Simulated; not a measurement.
**CSO: single points about a listed cell**

A set of self-consistent runs on CSO under random distortions, further strains and shifts, distortions that keep the symmetry, other functionals, to map its energy surface near the listed cell.

Method: DFT PBEsol, scalar-relativistic, plane waves, PAW.

## (1) The system as given

It takes space group R3m (No. 160, trigonal). Conventional cell: a = 6.588 Å, b = 6.588 Å, c = 6.071 Å, α = 90.00°, β = 90.00°, γ = 120.00°. C (site symmetry 3m) is surrounded by 1 O at 1.18 Å. Around S (site symmetry 3m) lie 1 C at 1.56 Å. O (site symmetry 3m) is surrounded by 1 C at 1.18 Å.

Structure file:

```cif
data_structure
_symmetry_space_group_name_H-M 'P 1'
_symmetry_Int_Tables_number 1
_cell_length_a 4.3083
_cell_length_b 4.3083
_cell_length_c 4.3083
_cell_angle_alpha 99.736
_cell_angle_beta 99.736
_cell_angle_gamma 99.736
_cell_volume 76.06
loop_
_atom_site_label
_atom_site_type_symbol
_atom_site_fract_x
_atom_site_fract_y
_atom_site_fract_z
_atom_site_occupancy
C1 C 0.79770 0.79770 0.79770 1
S1 S 0.54100 0.54100 0.54100 1
O1 O 0.99149 0.99149 0.99149 1
```

The structure comes from the Materials Project (structure only).

## (2) Strain and moves within the space group

The change: strain xx, yy, zz, yz, xz, xy = +0.6, +0.6, -0.9, +0.0, +0.0, +0.0 %; atoms moved by 0.25 Å root mean square, at most 0.34 Å.

The input, input.yaml:

```yaml
crystal:
  lattice:
    - [3.3132918013, 1.9129299134, 2.0050246093]
    - [-3.3132918013, 1.9129299134, 2.0050246093]
    - [0.0, -3.8258598268, 2.0050246093]
  atoms:
    - { symbol: C, position: [0.7816022021, 0.7816022021, 0.7816022021] }
    - { symbol: S, position: [0.5975266045, 0.5975266045, 0.5975266045] }
    - { symbol: O, position: [0.9510711934, 0.9510711934, 0.9510711934] }
basis:
  ecutwfc: 420
kpoints:
  mp_grid: { grid: [6, 6, 6] }
hamiltonian:
  xc: pbesol
scf:
  occupations: { method: gaussian, width: 0.02 }
output:
  forces: true
  stress: true
  eigenvalues: true
```

What it wrote, shortened:

```text
Warning: RAYON_NUM_THREADS=1 ignored (pool sized by the plan → 1); use --threads N
[...]
Pseudopotentials: kind: paw
Pseudopotential: C, paw, valence charge 4, recommended cutoff 420 eV (normal), C.paw
Pseudopotential: S, paw, valence charge 6, recommended cutoff 420 eV (normal), S.paw
Pseudopotential: O, paw, valence charge 6, recommended cutoff 420 eV (normal), O.paw
Functional definition: PBEsol
[...]
Crystal: 3 atoms, lattice volume = 76.248 Å³
Basis set: ecut = 420 eV, 1471 PW (Γ), exchange–correlation on 60×60×60 points (8 copies of the dense FFT grid, shifted against one another)
Bands: 12, of which v1, the nominal top of the filled ones, is band 8 counted from 1 (7 counted from 0)
Symmetry: 6 space group operations
Space group: R3m (ITA 160), of the structure as read, at distance tolerance 4.2e-5 Å
k-points: 32 of 216 (time reversal used)
[...]
SCF iter   1: F=—  HF=-1676.662185 eV  |F-HF|=—  |Δ(HF+E_count)|=         —  Δρ=1.44e-2  dr2=1.32e-1  ethr=1.77e-3  ⟨swp⟩=6.0  Hψ=2876  notcnv=0
[...]
SCF iter   8: F=-1676.638150 eV  HF=-1676.638150 eV  |F-HF|=1.80e-8  |Δ(HF+E_count)|=   1.65e-7  Δρ=6.67e-6  dr2=3.12e-8  ethr=6.25e-10  ⟨swp⟩=3.7  Hψ=1688  notcnv=0
[...]
SCF converged after 8 iterations
Free energy (F): -1676.638150 eV
[...]
E sigma→0 (E₀):  -1676.638150 eV
Fermi energy:    0.964574 eV
[...]
--- Forces (eV/Å), atoms counted from 1 ---
  atom   1  C      0.00000000    -0.00000000    55.86920264
  atom   2  S     -0.00000000     0.00000000   -84.76104889
  atom   3  O      0.00000000     0.00000000    28.89189012
[...]
--- Stress (GPa, compression-positive) ---
       -0.206047      -0.000000       0.000000
       -0.000000      -0.206047      -0.000000
        0.000000      -0.000000     258.916539
  P = ⅓ Tr σ = 86.1681 GPa (861.681 kbar)
--- Band table (eV; the first three rows and the last of 32) ---
  k-point 0: bands = ["-24.2180", "-17.9051", "-8.3124", "-8.3124", "-6.9840", "-5.6880", "-2.3664", "-2.3664", "4.2390", "5.2496", "5.2496", "9.0395"]
[...]
```

It took 4.1 s on 1 thread of an Arm CPU, shared host; peak memory 0.32 GiB.

## (3) A distortion of lower symmetry

The change: strain xx, yy, zz, yz, xz, xy = +7.2, +7.5, -1.2, +6.0, +0.0, +0.0 %; atoms moved by 0.03 Å root mean square, at most 0.04 Å.

The input, input.yaml:

```yaml
crystal:
  lattice:
    - [3.5302997983, 2.166515177, 2.1130611776]
    - [-3.5302997983, 2.166515177, 2.1130611776]
    - [0.0, -3.9687968297, 1.7707397964]
  atoms:
    - { symbol: C, position: [0.7911412018, 0.7911412018, 0.7947535858] }
    - { symbol: S, position: [0.5404879269, 0.5404879269, 0.5409672164] }
    - { symbol: O, position: [0.9985708714, 0.9985708714, 0.9944791977] }
basis:
  ecutwfc: 420
kpoints:
  mp_grid: { grid: [6, 6, 6] }
hamiltonian:
  xc: pbesol
scf:
  occupations: { method: gaussian, width: 0.02 }
output:
  forces: true
  stress: true
  eigenvalues: true
```

What it wrote, shortened:

```text
Warning: RAYON_NUM_THREADS=1 ignored (pool sized by the plan → 1); use --threads N
[...]
[... 5 set-up lines as earlier in the session ...]
[...]
Crystal: 3 atoms, lattice volume = 86.299 Å³
Basis set: ecut = 420 eV, 1689 PW (Γ), exchange–correlation on 64×64×60 points (8 copies of the dense FFT grid, shifted against one another)
Bands: 12, of which v1, the nominal top of the filled ones, is band 8 counted from 1 (7 counted from 0)
Symmetry: 2 space group operations
Space group: Cm (ITA 8), of the structure as read, at distance tolerance 4.4e-5 Å
k-points: 68 of 216 (time reversal used)
[...]
SCF iter   1: F=—  HF=-1691.040578 eV  |F-HF|=—  |Δ(HF+E_count)|=         —  Δρ=4.15e-3  dr2=2.00e-2  ethr=1.77e-3  ⟨swp⟩=6.1  Hψ=5943  notcnv=0
[...]
SCF iter   8: F=-1691.035712 eV  HF=-1691.035712 eV  |F-HF|=7.46e-9  |Δ(HF+E_count)|=   6.08e-7  Δρ=1.72e-6  dr2=1.98e-9  ethr=6.25e-10  ⟨swp⟩=6.4  Hψ=3968  notcnv=0
[...]
SCF converged after 8 iterations
Free energy (F): -1691.035712 eV
[...]
E sigma→0 (E₀):  -1691.035712 eV
Fermi energy:    -0.150805 eV
[...]
--- Forces (eV/Å), atoms counted from 1 ---
  atom   1  C      0.00000000     0.73187903     7.17615023
  atom   2  S     -0.00000000    -0.20716681    -2.39247216
  atom   3  O     -0.00000000    -0.52471038    -4.78369754
[...]
--- Stress (GPa, compression-positive) ---
       -0.091747      -0.000000      -0.000000
       -0.000000      -0.190671      -0.642020
       -0.000000      -0.642020      -4.383372
  P = ⅓ Tr σ = -1.5553 GPa (-15.553 kbar)
--- Band table (eV; the first three rows and the last of 68) ---
  k-point 0: bands = ["-22.3877", "-16.2048", "-8.7027", "-6.3800", "-6.0925", "-6.0714", "-2.7961", "-2.6355", "2.3571", "2.4775", "3.1142", "5.9632"]
[...]
```

Wall time 8.8 s (1 thread of an Arm CPU, shared host); peak memory 0.37 GiB.

## (4) Strain and moves within the space group

Against the listed cell: strain xx, yy, zz, yz, xz, xy = +0.1, +0.1, +9.1, +0.0, +0.0, +0.0 %; atoms moved by 0.10 Å root mean square, at most 0.13 Å.

The input, input.yaml:

```yaml
crystal:
  lattice:
    - [3.2958665993, 1.9028694684, 2.2067897464]
    - [-3.2958665993, 1.9028694684, 2.2067897464]
    - [0.0, -3.8057389367, 2.2067897464]
  atoms:
    - { symbol: C, position: [0.7765550535, 0.7765550535, 0.7765550535] }
    - { symbol: S, position: [0.5600402605, 0.5600402605, 0.5600402605] }
    - { symbol: O, position: [0.9936046861, 0.9936046861, 0.9936046861] }
basis:
  ecutwfc: 420
kpoints:
  mp_grid: { grid: [6, 6, 6] }
hamiltonian:
  xc: pbesol
scf:
  occupations: { method: gaussian, width: 0.02 }
output:
  forces: true
  stress: true
  eigenvalues: true
  populations: true
```

What it wrote, shortened:

```text
Warning: RAYON_NUM_THREADS=1 ignored (pool sized by the plan → 1); use --threads N
[...]
[... 5 set-up lines as earlier in the session ...]
[...]
Crystal: 3 atoms, lattice volume = 83.041 Å³
Basis set: ecut = 420 eV, 1645 PW (Γ), exchange–correlation on 60×60×60 points (8 copies of the dense FFT grid, shifted against one another)
Bands: 12, of which v1, the nominal top of the filled ones, is band 8 counted from 1 (7 counted from 0)
[... 1 set-up line as earlier in the session ...]
Space group: R3m (ITA 160), of the structure as read, at distance tolerance 4.4e-5 Å
k-points: 32 of 216 (time reversal used)
[...]
SCF converged after 8 iterations
Free energy (F): -1689.002300 eV
[...]
E sigma→0 (E₀):  -1689.002300 eV
Fermi energy:    -0.112561 eV
[...]
--- Forces (eV/Å), atoms counted from 1 ---
  atom   1  C      0.00000000     0.00000000    17.26199042
  atom   2  S      0.00000000    -0.00000000    -7.23757213
  atom   3  O      0.00000000    -0.00000000   -10.02451752
[...]
--- Stress (GPa, compression-positive) ---
       -0.268863       0.000000       0.000000
        0.000000      -0.268863      -0.000000
        0.000000      -0.000000      -8.352587
  P = ⅓ Tr σ = -2.9634 GPa (-29.634 kbar)
--- Band table (eV; the first three rows and the last of 32) ---
  k-point 0: bands = ["-19.5348", "-16.9044", "-8.3071", "-6.0421", "-4.9845", "-4.9845", "-2.6248", "-2.6248", "2.0377", "2.0377", "2.9015", "6.2433"]
[...]
--- Löwdin populations: 3 sites ---
  site symbol       q [e]
     0      C      3.8848
     1      S      5.5230
     2      O      6.3840
  spilling = 0.013015 (of n_electrons = 16.000000)
```

Wall time 5.3 s (1 thread of an Arm CPU, shared host); peak memory 0.32 GiB.

Per atom:

| atom | Löwdin electrons |
| --- | --- |
| C1 | 3.88 |
| S2 | 5.52 |
| O3 | 6.38 |

The Löwdin counts miss 0.21 of the 16 electrons, which the atomic orbitals do not span, so they are no charges.

## (5) A distortion that keeps the symmetry

The change: strain xx, yy, zz, yz, xz, xy = +1.2, +1.2, -7.8, +0.0, +0.0, +0.0 %; atoms moved by 0.03 Å root mean square, at most 0.04 Å.

The input, input.yaml:

```yaml
crystal:
  lattice:
    - [3.3326933967, 1.9241314297, 1.8651791712]
    - [-3.3326933967, 1.9241314297, 1.8651791712]
    - [0.0, -3.8482628594, 1.8651791712]
  atoms:
    - { symbol: C, position: [0.8014207715, 0.8014207715, 0.8014207715] }
    - { symbol: S, position: [0.544270245, 0.544270245, 0.544270245] }
    - { symbol: O, position: [0.9845089836, 0.9845089836, 0.9845089836] }
basis:
  ecutwfc: 420
kpoints:
  mp_grid: { grid: [6, 6, 6] }
hamiltonian:
  xc: pbesol
scf:
  occupations: { method: gaussian, width: 0.02 }
output:
  forces: true
  stress: true
  eigenvalues: true
```

What it wrote, shortened:

```text
Warning: RAYON_NUM_THREADS=1 ignored (pool sized by the plan → 1); use --threads N
[...]
[... 5 set-up lines as earlier in the session ...]
[...]
Crystal: 3 atoms, lattice volume = 71.763 Å³
Basis set: ecut = 420 eV, 1381 PW (Γ), exchange–correlation on 60×60×60 points (8 copies of the dense FFT grid, shifted against one another)
Bands: 12, of which v1, the nominal top of the filled ones, is band 8 counted from 1 (7 counted from 0)
[... 2 set-up lines as earlier in the session ...]
k-points: 32 of 216 (time reversal used)
[...]
SCF iter   1: F=—  HF=-1689.349500 eV  |F-HF|=—  |Δ(HF+E_count)|=         —  Δρ=8.36e-3  dr2=6.75e-2  ethr=1.77e-3  ⟨swp⟩=6.0  Hψ=2774  notcnv=0
[...]
SCF iter   7: F=-1689.336715 eV  HF=-1689.336715 eV  |F-HF|=5.59e-8  |Δ(HF+E_count)|=   1.28e-6  Δρ=8.32e-6  dr2=3.66e-8  ethr=6.25e-10  ⟨swp⟩=6.1  Hψ=1918  notcnv=0
[...]
SCF converged after 7 iterations
Free energy (F): -1689.336715 eV
[...]
E sigma→0 (E₀):  -1689.336715 eV
Fermi energy:    1.436370 eV
[...]
--- Forces (eV/Å), atoms counted from 1 ---
  atom   1  C      0.00000000    -0.00000000   -13.86613899
  atom   2  S     -0.00000000    -0.00000000    -9.53775071
  atom   3  O      0.00000000     0.00000000    23.40397950
[...]
--- Stress (GPa, compression-positive) ---
       -0.111127      -0.000000       0.000000
       -0.000000      -0.111127       0.000000
        0.000000       0.000000      84.942626
  P = ⅓ Tr σ = 28.2401 GPa (282.401 kbar)
--- Band table (eV; the first three rows and the last of 32) ---
  k-point 0: bands = ["-24.8194", "-15.4900", "-7.8620", "-7.2947", "-7.2947", "-5.3622", "-1.4701", "-1.4701", "4.4598", "4.6513", "4.6513", "8.3411"]
[...]
```

It took 3.8 s on 1 thread of an Arm CPU, shared host; peak memory 0.32 GiB.

## (6) A distortion that keeps the symmetry

The change: strain xx, yy, zz, yz, xz, xy = +4.3, +4.3, +5.8, +0.0, +0.0, +0.0 %; atoms moved by 0.25 Å root mean square, at most 0.35 Å.

The input, input.yaml:

```yaml
crystal:
  lattice:
    - [3.4354987941, 1.9834861537, 2.140802773]
    - [-3.4354987941, 1.9834861537, 2.140802773]
    - [0.0, -3.9669723072, 2.140802773]
  atoms:
    - { symbol: C, position: [0.8218011026, 0.8218011026, 0.8218011026] }
    - { symbol: S, position: [0.4830371682, 0.4830371682, 0.4830371682] }
    - { symbol: O, position: [1.0253617293, 1.0253617293, 1.0253617293] }
basis:
  ecutwfc: 420
kpoints:
  mp_grid: { grid: [6, 6, 6] }
hamiltonian:
  xc: pbesol
scf:
  occupations: { method: gaussian, width: 0.02 }
output:
  forces: true
  stress: true
  eigenvalues: true
```

What it wrote, shortened:

```text
Warning: RAYON_NUM_THREADS=1 ignored (pool sized by the plan → 1); use --threads N
[...]
[... 5 set-up lines as earlier in the session ...]
[...]
Crystal: 3 atoms, lattice volume = 87.528 Å³
Basis set: ecut = 420 eV, 1729 PW (Γ), exchange–correlation on 64×64×64 points (8 copies of the dense FFT grid, shifted against one another)
Bands: 12, of which v1, the nominal top of the filled ones, is band 8 counted from 1 (7 counted from 0)
[... 2 set-up lines as earlier in the session ...]
k-points: 32 of 216 (time reversal used)
[...]
SCF iter   1: F=—  HF=-1687.240684 eV  |F-HF|=—  |Δ(HF+E_count)|=         —  Δρ=6.77e-3  dr2=5.10e-2  ethr=1.77e-3  ⟨swp⟩=6.9  Hψ=2605  notcnv=0
[...]
SCF iter   9: F=-1687.231388 eV  HF=-1687.231388 eV  |F-HF|=1.47e-9  |Δ(HF+E_count)|=   8.58e-8  Δρ=1.77e-6  dr2=2.61e-9  ethr=6.25e-10  ⟨swp⟩=5.0  Hψ=1655  notcnv=0
[...]
SCF converged after 9 iterations
Free energy (F): -1687.231388 eV
[...]
E sigma→0 (E₀):  -1687.231388 eV
Fermi energy:    -1.008539 eV
[...]
--- Forces (eV/Å), atoms counted from 1 ---
  atom   1  C      0.00000000     0.00000000     4.90839746
  atom   2  S      0.00000000     0.00000000     5.35124085
  atom   3  O     -0.00000000    -0.00000000   -10.25963715
[...]
--- Stress (GPa, compression-positive) ---
       -0.367433      -0.000000      -0.000000
        0.000000      -0.367433      -0.000000
       -0.000000      -0.000000     -46.679816
  P = ⅓ Tr σ = -15.8049 GPa (-158.049 kbar)
--- Band table (eV; the first three rows and the last of 32) ---
  k-point 0: bands = ["-22.5548", "-12.8258", "-10.0833", "-6.0064", "-6.0064", "-5.9579", "-1.6010", "-1.6010", "-0.4254", "0.6131", "0.6131", "4.3421"]
[...]
```

Run time: 4.5 s. Hardware: 1 thread of an Arm CPU, shared host; peak memory 0.34 GiB.

## (7) A random distortion, cell strained

What differs from the listed cell: strain xx, yy, zz, yz, xz, xy = +4.6, +4.4, +4.3, +0.1, +0.5, -0.1 %; atoms moved by 0.10 Å root mean square, at most 0.11 Å.

The input, input.yaml:

```yaml
crystal:
  lattice:
    - [3.4528942785, 1.9833092532, 2.1290330428]
    - [-3.4376037249, 1.9918736246, 2.0960931526]
    - [0.0150622401, -3.9705692531, 2.1082270269]
  atoms:
    - { symbol: C, position: [0.7963156165, 0.8114765656, 0.8218818212] }
    - { symbol: S, position: [0.5247094221, 0.5280093724, 0.5203702885] }
    - { symbol: O, position: [1.0091749614, 0.990714062, 0.9879478903] }
basis:
  ecutwfc: 420
kpoints:
  mp_grid: { grid: [6, 6, 6] }
hamiltonian:
  xc: pbesol
scf:
  occupations: { method: gaussian, width: 0.02 }
output:
  forces: true
  stress: true
  eigenvalues: true
```

What it wrote, shortened:

```text
Warning: RAYON_NUM_THREADS=1 ignored (pool sized by the plan → 1); use --threads N
[...]
[... 5 set-up lines as earlier in the session ...]
[...]
Crystal: 3 atoms, lattice volume = 86.669 Å³
Basis set: ecut = 420 eV, 1705 PW (Γ), exchange–correlation on 64×64×64 points (8 copies of the dense FFT grid, shifted against one another)
Bands: 12, of which v1, the nominal top of the filled ones, is band 8 counted from 1 (7 counted from 0)
Symmetry: 1 space group operations
Space group: P1 (ITA 1), of the structure as read, at distance tolerance 4.4e-5 Å
k-points: 112 of 216 (time reversal used)
[...]
SCF iter   1: F=—  HF=-1690.263901 eV  |F-HF|=—  |Δ(HF+E_count)|=         —  Δρ=7.41e-3  dr2=6.23e-2  ethr=1.77e-3  ⟨swp⟩=6.0  Hψ=9491  notcnv=0
[...]
SCF iter   8: F=-1690.254809 eV  HF=-1690.254809 eV  |F-HF|=3.88e-8  |Δ(HF+E_count)|=   9.59e-7  Δρ=3.02e-6  dr2=5.79e-9  ethr=6.25e-10  ⟨swp⟩=6.8  Hψ=7320  notcnv=0
[...]
SCF converged after 8 iterations
Free energy (F): -1690.254809 eV
[...]
E sigma→0 (E₀):  -1690.254809 eV
Fermi energy:    -0.324126 eV
[...]
--- Forces (eV/Å), atoms counted from 1 ---
  atom   1  C      0.87177171     1.18436985    -2.40472052
  atom   2  S     -0.26942445    -0.52181556     5.75586694
  atom   3  O     -0.60235444    -0.66256274    -3.35108772
[...]
--- Stress (GPa, compression-positive) ---
       -0.288328      -0.149659      -0.416002
       -0.149659      -0.472742       0.292565
       -0.416003       0.292564     -26.732108
  P = ⅓ Tr σ = -9.1644 GPa (-91.644 kbar)
--- Band table (eV; the first three rows and the last of 112) ---
  k-point 0: bands = ["-23.7456", "-14.0869", "-9.3571", "-6.7137", "-6.6860", "-6.4226", "-2.0391", "-2.0013", "1.2723", "1.8854", "2.6192", "4.7413"]
[...]
```

Run time: 14 s. Hardware: 1 thread of an Arm CPU, shared host; peak memory 0.42 GiB.

## (8) Another functional, on a distorted cell: r2SCAN

Against the listed cell: strain xx, yy, zz, yz, xz, xy = +1.9, +1.9, -7.1, +0.0, +0.0, +0.0 %; atoms moved by 0.06 Å root mean square, at most 0.08 Å.

The input, input.yaml:

```yaml
crystal:
  lattice:
    - [3.3554548608, 1.9372727672, 1.8791616915]
    - [-3.3554548608, 1.9372727672, 1.8791616915]
    - [0.0, -3.8745455343, 1.8791616915]
  atoms:
    - { symbol: C, position: [0.8079477594, 0.8079477594, 0.8079477594] }
    - { symbol: S, position: [0.5276465118, 0.5276465118, 0.5276465118] }
    - { symbol: O, position: [0.9946057288, 0.9946057288, 0.9946057288] }
basis:
  ecutwfc: 500
kpoints:
  mp_grid: { grid: [6, 6, 6] }
hamiltonian:
  xc: r2scan
scf:
  occupations: { method: gaussian, width: 0.02 }
output:
  forces: true
  stress: true
  eigenvalues: true
```

What it wrote, shortened:

```text
Warning: RAYON_NUM_THREADS=1 ignored (pool sized by the plan → 1); use --threads N
[...]
[... 1 set-up line as earlier in the session ...]
Pseudopotential: C, paw, valence charge 4, recommended cutoff 500 eV (meta_gga), C.paw
Pseudopotential: S, paw, valence charge 6, recommended cutoff 500 eV (meta_gga), S.paw
Pseudopotential: O, paw, valence charge 6, recommended cutoff 500 eV (meta_gga), O.paw
Functional definition: r2SCAN
[...]
Crystal: 3 atoms, lattice volume = 73.292 Å³
Basis set: ecut = 500 eV, 1831 PW (Γ), exchange–correlation on 128×128×128 points (64 copies of the dense FFT grid, shifted against one another)
Bands: 12, of which v1, the nominal top of the filled ones, is band 8 counted from 1 (7 counted from 0)
[... 2 set-up lines as earlier in the session ...]
k-points: 32 of 216 (time reversal used)
[...]
SCF iter   1: F=—  HF=-1724.347056 eV  |F-HF|=—  |Δ(HF+E_count)|=         —  Δρ=1.01e-2  dr2=1.07e-1  dr2_τ=5.67e-1  ethr=1.77e-3  ⟨swp⟩=6.0  Hψ=2779  notcnv=0
[...]
SCF iter   7: F=-1724.336980 eV  HF=-1724.336980 eV  |F-HF|=4.04e-8  |Δ(HF+E_count)|=   3.62e-7  Δρ=1.23e-5  dr2=4.00e-8  dr2_τ=7.47e-9  ethr=6.25e-10  ⟨swp⟩=6.5  Hψ=2068  notcnv=0
[...]
SCF converged after 7 iterations
Free energy (F): -1724.336980 eV
[...]
E sigma→0 (E₀):  -1724.336980 eV
Fermi energy:    1.253390 eV
[...]
--- Forces (eV/Å), atoms counted from 1 ---
  atom   1  C      0.00000000    -0.00000000   -15.34476228
  atom   2  S     -0.00000000     0.00000000     0.23648716
  atom   3  O      0.00000000     0.00000000    15.10901625
[...]
--- Stress (GPa, compression-positive) ---
       -0.411853      -0.000000      -0.000000
       -0.000000      -0.411853       0.000000
        0.000000       0.000000      35.351334
  P = ⅓ Tr σ = 11.5092 GPa (115.092 kbar)
--- Band table (eV; the first three rows and the last of 32) ---
  k-point 0: bands = ["-26.4912", "-15.5302", "-9.1371", "-7.6474", "-7.6474", "-5.9739", "-1.5881", "-1.5881", "4.1273", "4.1273", "4.4659", "7.3332"]
[...]
```

Run time: 9.1 s. Hardware: 1 thread of an Arm CPU, shared host; peak memory 0.46 GiB.

## (9) Results

```
step                                             case  energy (meV/atom)  pressure (GPa)  largest force (eV/Å)  gap on the mesh (eV)
   2          strain and moves within the space group               +0.0            86.2                 84.76                  6.15
   3                   a distortion of lower symmetry            -4799.2            -1.6                  7.21                  4.90
   4          strain and moves within the space group            -4121.4            -3.0                 17.26                  4.15
   5             a distortion that keeps the symmetry            -4232.9            28.2                 23.40                  5.68
   6             a distortion that keeps the symmetry            -3531.1           -15.8                 10.26                  1.17
   7               a random distortion, cell strained            -4538.9            -9.2                  5.79                  3.19
   8  another functional, on a distorted cell: r2SCAN                n/a            11.5                 15.34                  5.61
```

Energies are counted from step 2, with the smearing taken to zero. Other atoms or functionals have another zero of energy (n/a). 

Among the distorted cells of the listed formula and level the largest force, 84.76 eV/Å, acts on S2 in step 2. Among the distorted cells of the listed formula and level the gap runs from 1.17 eV to 6.15 eV. 

These are semilocal Kohn-Sham gaps, which aren't the measured quantity.
